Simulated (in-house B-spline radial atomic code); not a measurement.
# Ra⁸⁰⁺: binding energies from hole states

How tightly is each shell of Ra⁸⁰⁺ bound, and how much do the other electrons relax when one leaves?

Program: in-house B-spline radial atomic code version 1. Level of theory: Dirac-Hartree-Fock, average of configuration, Fermi nucleus, basis-set limit. These are calculated values, not measurements, unless marked.

**1. The system**

- element: radium (Z = 88)
- charge: +80
- electrons: 8
- configuration: [He] 2s2 2p4
- Hamiltonian: Dirac-Coulomb
- nucleus: Fermi, rms radius 5.721 fm

Outer shells as boxes (Hund's rule):

[He] 2s2 2p4
```
[He] core
2s [↑↓]
2p [↑↓][↑ ][↑ ]
```

The boxes draw the filling by Hund's rule, which heavy ions in jj coupling don't follow; these runs average over all states of the configuration.

Input settings:

```ini
Z = 88
electrons = 8.0
configuration = [He] 2s2 2p4
hamiltonian = dirac
method = hf
spin_polarised = False
nucleus = fermi
rms_radius = 5.7211
mass_number = 226
atomic_mass = 226.025408186
speed_of_light = 137.035999084
```

From the earlier run of the reference: total energy -14602.040773 hartree. Levels, eight at most:

```csv
orbital,occupation,energy (eV),<r> (bohr)
1s1/2,2,-113737.3,0.01453
2s1/2,2,-27542.6,0.05910
2p1/2,1.33333,-27042.8,0.04799
2p3/2,2.66667,-23798.2,0.05706
```

**2. The 1s hole**

Settings: those of step 1 with these lines changed.

```diff
@@ -1,4 +1,4 @@
 Z = 88
-electrons = 8.0
-configuration = [He] 2s2 2p4
+electrons = 7.0
+configuration = 1s1 2s2 2p4
 hamiltonian = dirac
```

Main fields of the result record, rounded:

```text
{
  "status": "converged",
  "scf [iteration, energy, orbital gradient]": [
    [1, -10408.058545, 14.4],
    [2, -10423.0101886, 0.364],
    [3, -10423.0124868, 0.18],
    [4, -10423.0130446, 0.0889],
    [5, -10423.0132234, 0.00104],
    [6, -10423.0132234, 4.87e-06],
    [7, -10423.0132234, 2.08e-08]
  ],
  "energy [hartree]": {"total": -10423.0132234, "kinetic": 13156.3800991, "nuclear": -23945.4001059, "coulomb": 422.954770806, "exact_exchange": -56.9479873736},
  "breit [hartree]": {"gaunt": 6.423949, "retardation": -0.8066028, "frequency_dependence": -0.2215777},
  "qed [hartree]": {"self_energy": 15.55781, "uehling": -3.646966, "wichmann_kroll": 0.1834917},
  "recoil [hartree]": 0.02148093,
  "total_with_corrections [hartree]": -10405.5016371,
  "orbitals [hartree, bohr; first row names the columns]": [
    ["name", "occ", "eps", "<r>"],
    ["1s1/2", 1.0, -4244.3363, 0.014498],
    ["2s1/2", 2.0, -1032.891, 0.058554],
    ["2p1/2", 1.3333, -1019.4566, 0.047325],
    ["2p3/2", 2.6667, -895.35478, 0.056426]
  ],
  "sum_r [bohr^k]": {"-1": 272.1647, "1": 0.3451753, "2": 0.02257147},
  "energy_minus_base [hartree]": 4179.02755,
  "energy_minus_base_with_corrections [hartree]": 4157.44744
}
```

Wall time 0.22 s (1 thread, shared host).

energy_minus_base is the energy less that of the reference run.

Radial density 4πr²n(r) and radial functions P(r) = rR(r):

| r (bohr) | 4πr²n | 1s1/2 | 2p3/2 |
| --- | --- | --- | --- |
| 0.000836 | 7.904 | 2.2643 | 0.0143 |
| 0.00112 | 11.81 | 2.7674 | 0.0246 |
| 0.00149 | 17.16 | 3.3374 | 0.0416 |
| 0.00199 | 24.48 | 3.9901 | 0.0704 |
| 0.00266 | 33.91 | 4.7021 | 0.1184 |
| 0.00356 | 45.12 | 5.4348 | 0.1978 |
| 0.00475 | 56.74 | 6.1090 | 0.3242 |
| 0.00635 | 66.63 | 6.6336 | 0.5241 |
| 0.00848 | 71.67 | 6.8703 | 0.8264 |
| 0.0113 | 70.06 | 6.6868 | 1.2597 |
| 0.0151 | 64.16 | 5.9863 | 1.8508 |
| 0.0202 | 62.40 | 4.7885 | 2.5777 |
| 0.0270 | 74.02 | 3.3025 | 3.3342 |
| 0.0361 | 95.02 | 1.8688 | 3.9146 |
| 0.0482 | 102.2 | 0.8198 | 4.0398 |
| 0.0644 | 77.00 | 0.2584 | 3.5147 |
| 0.0860 | 35.51 | 0.0560 | 2.4376 |
| 0.115 | 8.539 | 0.0092 | 1.2443 |
| 0.153 | 0.9223 | 0.0016 | 0.4321 |
| 0.205 | 0.03096 | 0.0002 | 0.0847 |

Clear maxima of the radial density (full grid of the record): 0.0098, 0.048 bohr.

X-ray form factor of the spherical density:

```
sinθ/λ (1/Å)  f (electrons)
           0          7.000
         0.1          6.998
         0.2          6.993
         0.3          6.985
         0.4          6.973
         0.6          6.940
         0.8          6.895
           1          6.836
         1.4          6.684
         1.8          6.487
         2.5          6.054
           4          4.889
           6          3.306
```

**3. The 2s hole**

Settings: those of step 2 with these lines changed.

```diff
@@ -2,3 +2,3 @@
 electrons = 7.0
-configuration = 1s1 2s2 2p4
+configuration = 1s2 2s1 2p4
 hamiltonian = dirac
```

Results of the run:

```text
{
  "status": "converged",
  "scf [iteration, energy, orbital gradient]": [
    [1, -13577.1963897, 17.1],
    [2, -13589.9453428, 0.203],
    [3, -13589.9481933, 0.0994],
    [4, -13589.9488803, 0.0488],
    [5, -13589.9490983, 0.000925],
    [6, -13589.9490984, 8.36e-07]
  ],
  "energy [hartree]": {"total": -13589.9490984, "kinetic": 17171.9388274, "nuclear": -31208.9126401, "coulomb": 550.881969106, "exact_exchange": -103.857254773},
  "breit [hartree]": {"gaunt": 19.13295, "retardation": -1.414305, "frequency_dependence": -0.4496054},
  "qed [hartree]": {"self_energy": 24.36978, "uehling": -5.841356, "wichmann_kroll": 0.2952656},
  "recoil [hartree]": 0.02558994,
  "total_with_corrections [hartree]": -13553.8307835,
  "orbitals [hartree, bohr; first row names the columns]": [
    ["name", "occ", "eps", "<r>"],
    ["1s1/2", 2.0, -4200.3882, 0.014532],
    ["2s1/2", 1.0, -1027.434, 0.05887],
    ["2p1/2", 1.3333, -1009.0204, 0.047765],
    ["2p3/2", 2.6667, -888.5075, 0.056794]
  ],
  "sum_r [bohr^k]": {"-1": 354.7386, "1": 0.3030724, "2": 0.01898811},
  "energy_minus_base [hartree]": 1012.09167,
  "energy_minus_base_with_corrections [hartree]": 1009.11829
}
```

Run time: 0.16 s. Hardware: 1 thread, shared host.

**4. The 2p hole**

Settings: those of step 3 with these lines changed.

```diff
@@ -2,3 +2,3 @@
 electrons = 7.0
-configuration = 1s2 2s1 2p4
+configuration = 1s2 2s2 2p3
 hamiltonian = dirac
```

Results of the run:

```text
{
  "status": "converged",
  "scf [iteration, energy, orbital gradient]": [
    [1, -13675.7347581, 13.1],
    [2, -13687.8214788, 0.0722],
    [3, -13687.8231315, 0.0357],
    [4, -13687.8235338, 0.0176],
    [5, -13687.8236633, 0.000397],
    [6, -13687.8236633, 4.47e-06],
    [7, -13687.8236633, 1.33e-08]
  ],
  "energy [hartree]": {"total": -13687.8236633, "kinetic": 17498.821326, "nuclear": -31625.9187812, "coulomb": 551.112261257, "exact_exchange": -111.838469393},
  "breit [hartree]": {"gaunt": 18.70981, "retardation": -1.251406, "frequency_dependence": -0.3143916},
  "qed [hartree]": {"self_energy": 25.9631, "uehling": -6.245848, "wichmann_kroll": 0.3145219},
  "recoil [hartree]": 0.02764382,
  "total_with_corrections [hartree]": -13650.6202373,
  "orbitals [hartree, bohr; first row names the columns]": [
    ["name", "occ", "eps", "<r>"],
    ["1s1/2", 2.0, -4202.0578, 0.014524],
    ["2s1/2", 2.0, -1026.5353, 0.058877],
    ["2p1/2", 1.0, -1010.6974, 0.047745],
    ["2p3/2", 2.0, -890.33307, 0.056742]
  ],
  "sum_r [bohr^k]": {"-1": 359.4842, "1": 0.3080327, "2": 0.019571},
  "energy_minus_base [hartree]": 914.21711,
  "energy_minus_base_with_corrections [hartree]": 912.328839
}
```

Wall time 0.17 s (1 thread, shared host).

**5. Results**

| hole | ΔSCF (eV) | with Breit, QED, recoil (eV) | −ε of the parent (eV) | −ε less ΔSCF (eV) |
| --- | --- | --- | --- | --- |
| 1s | 113717.1 | 113129.9 | 113737.3 | 20.21 |
| 2s | 27540.4 | 27459.5 | 27542.6 | 2.16 |
| 2p | 24877.1 | 24825.7 | - | - |

What this shows: Relaxation of the remaining electrons brings each binding energy under −ε, by 20.2 eV for 1s and 2.16 eV for 2s. A dash stands where an open shell is averaged over j, so that no single parent level belongs to the hole. Values are for the free ion, measured from the vacuum level.
